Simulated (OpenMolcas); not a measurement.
# Tb²⁺ among point charges: CASSCF levels and susceptibility

Aim: the splitting of the states of Tb²⁺ in the field of 6 point charges, its lowest levels with spin-orbit coupling and its magnetic susceptibility.

The numbers are computed with OpenMolcas 26.06 (state-averaged CASSCF, spin-orbit coupling by RASSI with atomic mean-field integrals), except any that are marked as measured or tabulated.

### 1 The system

```
Species                           : Tb²⁺ (terbium, Z = 65, 63 electrons)
Basis                             : ANO-RCC-VDZP [7s6p4d2f1g], 68 functions
Scalar Hamiltonian                : DKH2, point nucleus
Inactive shells                   : 1s 2s 2p 3s 3p 3d 4s 4p 4d 5s 5p
Active space                      : 9 electrons in 7 orbitals (4f)
Some configurations of this space : 4f⁹
Orbitals                          : optimised for the highest spin of each parity, averaged over all roots
```

Outer shells as boxes (Hund's rule):

4f9
```
4f [↑↓][↑↓][↑ ][↑ ][↑ ][↑ ][↑ ]
```

The ion sits among 6 point charges of -0.25 e arranged as a trigonal antiprism (D3d), 2.69 Å from the ion, with a polar angle of 59.7° against the regular 54.74°.

The work runs as a chain of OpenMolcas steps in one folder; each step below is one input file. Labels, J, g values, rates, χT and fits are worked out afterwards by a script from the matrices that RASSI stores. The input lists half of the charges; inversion (Group=XYZ) makes the rest.

### 2 One- and two-electron integrals

a.inp reads:

```
&GATEWAY
Coord
1

Tb 0.0 0.0 0.0
Basis=ANO-RCC-VDZP
Group=XYZ
NoMove
AngMom=0.0 0.0 0.0
AMFI
XField
3 Angstrom 0
0.000000 2.321629 1.358727 -0.250000
2.010590 -1.160815 1.358727 -0.250000
2.010590 1.160815 -1.358727 -0.250000
&SEWARD
```

Run with:

```sh
OMP_NUM_THREADS=1 MOLCAS_MEM=2252 MOLCAS_PROJECT=a pymolcas a.inp > a.log
```

The log of the run:

```text
Basis set label: TB.ANO-RCC...7S6P4D2F1G.

      Electronic valence basis set:
      ------------------
      Associated Effective Charge  65.000000 au
      Associated Actual Charge     65.000000 au
      Nuclear Model: Point charge

      Shell  nPrim  nBasis  Cartesian Spherical Contaminant
         s      25       7        X
         p      22       6        X
         d      15       4                 X
         f      11       2                 X
         g       4       1                 X
                  Relativistic Douglas-Kroll-Hess integrals:
                    - DKH order of Hamiltonian: 2
                    - DKH order of Properties : 0
                  Atomic mean-field integrals
```

### 3 Reference wave functions, sextets of odd parity, 21 roots

a.inp reads:

```
&RASSCF
FileOrb=start.orb
Symmetry=2
Spin=6
nActEl=9 0 0
Inactive=15 12
Ras2=0 7
CIRoot=21 21 1
SDav=21
CIMx=300
Iter=120 100
PrWF=0.3
OrbListing=Nothing
MaxOrb=0
>>> COPY $Project.JobIph JOB001
```

start.orb holds the contracted functions of the basis, ordered by shell, or the orbitals of the step before.

The log of the run:

```text
Wave function specifications:
      -----------------------------

      Number of closed shell electrons          54
      Number of electrons in active shells       9
      Max number of holes in RAS1 space          0
      Max nr of electrons in RAS3 space          0
      Number of inactive orbitals               27
      Number of active orbitals                  7
      Number of secondary orbitals              34
      Spin quantum number                      2.5
      State symmetry                             2
Orbital specifications:
      -----------------------

      Symmetry species                           1   2
                                                ag  au
      Frozen orbitals                            0   0
      Inactive orbitals                         15  12
      Active orbitals                            0   7
      RAS1 orbitals                              0   0
      RAS2 orbitals                              0   7
      RAS3 orbitals                              0   0
      Secondary orbitals                        21  13
      Deleted orbitals                           0   0
      Number of basis functions                 36  32
      Number of CSFs                            21
      Number of root(s) required                21
      Iter CI   SX   CI       RASSCF       Energy    max ROT     max BLB   max BLB  Level Ln srch  Step   QN
          iter iter root      energy       change     param      element    value   shift minimum  type update
 Nr of preliminary CI iterations:   1
      Total energies have been shifted. Add               -11000.00 au
        1   1    9    0  -698.57699451    0.00E+00  -3.18E-02   16  29 2 -1.02E-01*  0.24   0.00    SX    NO
        2   1    8    0  -698.57724779   -2.53E-04* -3.32E-02   13  26 2  1.03E-01*  0.05   0.00    SX    NO
        3   1    9    0  -698.57173803    5.51E-03*  3.71E-02   16  29 2 -1.20E-01*  0.26   0.00    SX    NO
        4   1    8    0  -698.56958683    2.15E-03*  4.10E-02   16  29 2  1.28E-01*  0.03   0.00    SX    NO
        5   1    9    0  -698.56130455    8.28E-03*  2.65E-02   16  29 2 -1.46E-01*  0.29   0.46    SX   YES
        6   1    8    0  -698.59174328   -3.04E-02*  4.61E-03   14  27 2  2.89E-02*  0.12   0.84    QN   YES
        7   1    7    0  -698.59299066   -1.25E-03* -3.58E-04   16  29 2 -2.26E-03*  0.15   0.93    QN   YES
        8   1    6    0  -698.59299860   -7.94E-06* -4.46E-05   12  22 2 -1.36E-04*  0.15   1.04    QN   YES
        9   1    4    0  -698.59299863   -3.36E-08*  8.12E-06   12  22 2 -1.78E-05   0.15   1.11    QN   YES
       10   1    3    0  -698.59299863   -7.17E-10   6.91E-07   10  23 2 -2.13E-06   0.15   1.08    QN   YES
      Convergence after 10 iterations
       11   1    3    0  -698.59299863   -2.18E-11   6.91E-07   11  19 1 -3.33E-07   0.15   1.08    QN   YES
      Natural orbitals and occupation numbers for root  1
      sym 2:   1.000000   1.161463   1.672049   1.166488   1.672049   1.161463   1.166488
      Natural orbitals and occupation numbers for root  2
      sym 2:   1.578537   1.000000   1.012899   1.012899   1.408564   1.578537   1.408564
      Natural orbitals and occupation numbers for root  3
      sym 2:   1.009550   1.420360   1.420360   1.570090   1.570090   1.000000   1.009550
::    RASSCF root number  1 Total energy: -11698.62448402
::    RASSCF root number  2 Total energy: -11698.62445229
::    RASSCF root number  3 Total energy: -11698.62445228
::    RASSCF root number  4 Total energy: -11698.62436850
::    RASSCF root number  5 Total energy: -11698.62436850
::    RASSCF root number  6 Total energy: -11698.62427847
::    RASSCF root number  7 Total energy: -11698.62424903
::    RASSCF root number  8 Total energy: -11698.62412512
::    RASSCF root number  9 Total energy: -11698.62412512
::    RASSCF root number 10 Total energy: -11698.62383057
::    RASSCF root number 11 Total energy: -11698.62383057
::    RASSCF root number 12 Total energy: -11698.59311608
::    RASSCF root number 13 Total energy: -11698.59306636
::    RASSCF root number 14 Total energy: -11698.59304212
::    RASSCF root number 15 Total energy: -11698.59304212
::    RASSCF root number 16 Total energy: -11698.59292560
::    RASSCF root number 17 Total energy: -11698.59292560
::    RASSCF root number 18 Total energy: -11698.59286317
::    RASSCF root number 19 Total energy: -11698.47869278
::    RASSCF root number 20 Total energy: -11698.47869278
::    RASSCF root number 21 Total energy: -11698.47804021
```

### 4 Reference wave functions, quartets of odd parity, 162 roots

a.inp reads:

```
&RASSCF
FileOrb=start.orb
Symmetry=2
Spin=4
nActEl=9 0 0
Inactive=15 12
Ras2=0 7
CIRoot=162 162 1
SDav=224
CIMx=300
Iter=120 100
PrWF=0.3
OrbListing=Nothing
MaxOrb=0
CIOnly
>>> COPY $Project.JobIph JOB002
```

Run with:

```sh
OMP_NUM_THREADS=1 MOLCAS_MEM=2252 MOLCAS_PROJECT=a pymolcas a.inp > a.log
```

The log of the run:

```text
Wave function specifications:
      -----------------------------

      Number of closed shell electrons          54
      Number of electrons in active shells       9
      Max number of holes in RAS1 space          0
      Max nr of electrons in RAS3 space          0
      Number of inactive orbitals               27
      Number of active orbitals                  7
      Number of secondary orbitals              34
      Spin quantum number                      1.5
      State symmetry                             2
Orbital specifications:
      -----------------------

      Symmetry species                           1   2
                                                ag  au
      Frozen orbitals                            0   0
      Inactive orbitals                         15  12
      Active orbitals                            0   7
      RAS1 orbitals                              0   0
      RAS2 orbitals                              0   7
      RAS3 orbitals                              0   0
      Secondary orbitals                        21  13
      Deleted orbitals                           0   0
      Number of basis functions                 36  32
      Number of CSFs                           224
      Number of root(s) required               162
      Iter CI   SX   CI       RASSCF       Energy    max ROT     max BLB   max BLB  Level Ln srch  Step   QN
          iter iter root      energy       change     param      element    value   shift minimum  type update
 Nr of preliminary CI iterations:   1
        1   1    0    0-11698.46683572    0.00E+00   0.00E+00   17  30 2 -1.20E-02*  0.00   0.00    SX    NO
      Natural orbitals and occupation numbers for root  1
      sym 2:   1.400020   1.081677   1.382981   1.276366   1.382982   1.276366   1.199609
      Natural orbitals and occupation numbers for root  2
      sym 2:   1.423015   1.075451   1.138606   1.255181   1.396683   1.382348   1.328716
      Natural orbitals and occupation numbers for root  3
      sym 2:   1.075356   1.361427   1.441672   1.383055   1.344346   1.252763   1.141382
::    RASSCF root number  1 Total energy: -11698.52108625
::    RASSCF root number  2 Total energy: -11698.52107615
::    RASSCF root number  3 Total energy: -11698.52107615
::    RASSCF root number  4 Total energy: -11698.52104787
::    RASSCF root number  5 Total energy: -11698.52104787
::    RASSCF root number  6 Total energy: -11698.52102192
::    RASSCF root number  7 Total energy: -11698.52097483
::    RASSCF root number  8 Total energy: -11698.52094194
::    RASSCF root number  9 Total energy: -11698.52094194
::    RASSCF root number 10 Total energy: -11698.52087063
::    RASSCF root number 11 Total energy: -11698.52087063
::    RASSCF root number 12 Total energy: -11698.52074140
::    RASSCF root number 13 Total energy: -11698.52074039
::    RASSCF root number 14 Total energy: -11698.51984951
::    RASSCF root number 15 Total energy: -11698.51983821
::    RASSCF root number 16 Total energy: -11698.51983821
::    RASSCF root number 17 Total energy: -11698.51975256
::    RASSCF root number 18 Total energy: -11698.51974407
::    RASSCF root number 19 Total energy: -11698.51974407
::    RASSCF root number 20 Total energy: -11698.51961114
::    RASSCF root number 21 Total energy: -11698.51935401
::    RASSCF root number 22 Total energy: -11698.51935401
::    RASSCF root number 23 Total energy: -11698.51935312
::    RASSCF root number 24 Total energy: -11698.51935285
::    RASSCF root number 25 Total energy: -11698.51934182
::    RASSCF root number 26 Total energy: -11698.51934182
::    RASSCF root number 27 Total energy: -11698.51928347
::    RASSCF root number 28 Total energy: -11698.51928248
::    RASSCF root number 29 Total energy: -11698.51922826
::    RASSCF root number 30 Total energy: -11698.51922826
```

CIOnly: the orbitals of an earlier block are kept, and only the CI is solved.

### 5 Reference wave functions, doublets of odd parity, 162 roots

a.inp reads:

```
&RASSCF
FileOrb=start.orb
Symmetry=2
Spin=2
nActEl=9 0 0
Inactive=15 12
Ras2=0 7
CIRoot=162 162 1
SDav=490
CIMx=300
Iter=120 100
PrWF=0.3
OrbListing=Nothing
MaxOrb=0
CIOnly
>>> COPY $Project.JobIph JOB003
```

Run with:

```sh
OMP_NUM_THREADS=1 MOLCAS_MEM=2252 MOLCAS_PROJECT=a pymolcas a.inp > a.log
```

The log of the run:

```text
Wave function specifications:
      -----------------------------

      Number of closed shell electrons          54
      Number of electrons in active shells       9
      Max number of holes in RAS1 space          0
      Max nr of electrons in RAS3 space          0
      Number of inactive orbitals               27
      Number of active orbitals                  7
      Number of secondary orbitals              34
      Spin quantum number                      0.5
      State symmetry                             2
Orbital specifications:
      -----------------------

      Symmetry species                           1   2
                                                ag  au
      Frozen orbitals                            0   0
      Inactive orbitals                         15  12
      Active orbitals                            0   7
      RAS1 orbitals                              0   0
      RAS2 orbitals                              0   7
      RAS3 orbitals                              0   0
      Secondary orbitals                        21  13
      Deleted orbitals                           0   0
      Number of basis functions                 36  32
      Number of CSFs                           490
      Number of root(s) required               162
      Iter CI   SX   CI       RASSCF       Energy    max ROT     max BLB   max BLB  Level Ln srch  Step   QN
          iter iter root      energy       change     param      element    value   shift minimum  type update
 Nr of preliminary CI iterations:   1
        1   1    0    0-11698.43546463    0.00E+00   0.00E+00   17  30 2 -1.52E-02*  0.00   0.00    SX    NO
      Natural orbitals and occupation numbers for root  1
      sym 2:   1.541815   1.240772   1.301017   1.106332   1.301016   1.240765   1.268282
      Natural orbitals and occupation numbers for root  2
      sym 2:   1.485705   1.311910   1.352653   1.017852   1.392428   1.171420   1.268032
      Natural orbitals and occupation numbers for root  3
      sym 2:   1.491359   1.046506   1.380274   1.119284   1.354047   1.295128   1.313400
::    RASSCF root number  1 Total energy: -11698.46927155
::    RASSCF root number  2 Total energy: -11698.46927071
::    RASSCF root number  3 Total energy: -11698.46927071
::    RASSCF root number  4 Total energy: -11698.46926752
::    RASSCF root number  5 Total energy: -11698.46926752
::    RASSCF root number  6 Total energy: -11698.46926542
::    RASSCF root number  7 Total energy: -11698.46917104
::    RASSCF root number  8 Total energy: -11698.46916189
::    RASSCF root number  9 Total energy: -11698.46916189
::    RASSCF root number 10 Total energy: -11698.46914680
::    RASSCF root number 11 Total energy: -11698.46914680
::    RASSCF root number 12 Total energy: -11698.46914308
::    RASSCF root number 13 Total energy: -11698.46911641
::    RASSCF root number 14 Total energy: -11698.46911273
::    RASSCF root number 15 Total energy: -11698.46911273
::    RASSCF root number 16 Total energy: -11698.46909212
::    RASSCF root number 17 Total energy: -11698.46909212
::    RASSCF root number 18 Total energy: -11698.46229513
::    RASSCF root number 19 Total energy: -11698.46229185
::    RASSCF root number 20 Total energy: -11698.46229185
::    RASSCF root number 21 Total energy: -11698.46228093
::    RASSCF root number 22 Total energy: -11698.46228093
::    RASSCF root number 23 Total energy: -11698.46227144
::    RASSCF root number 24 Total energy: -11698.46218985
::    RASSCF root number 25 Total energy: -11698.46217652
::    RASSCF root number 26 Total energy: -11698.46217652
::    RASSCF root number 27 Total energy: -11698.46215365
::    RASSCF root number 28 Total energy: -11698.46215365
::    RASSCF root number 29 Total energy: -11698.46212733
::    RASSCF root number 30 Total energy: -11698.46211877
```

CIOnly: the orbitals of an earlier block are kept, and only the CI is solved.

(Part 1 of 2 ends here.)

Timing: the OpenMolcas run behind this took 68 s of wall time on one thread of Intel Xeon 6975P-C (Granite Rapids). The host was shared with other jobs.
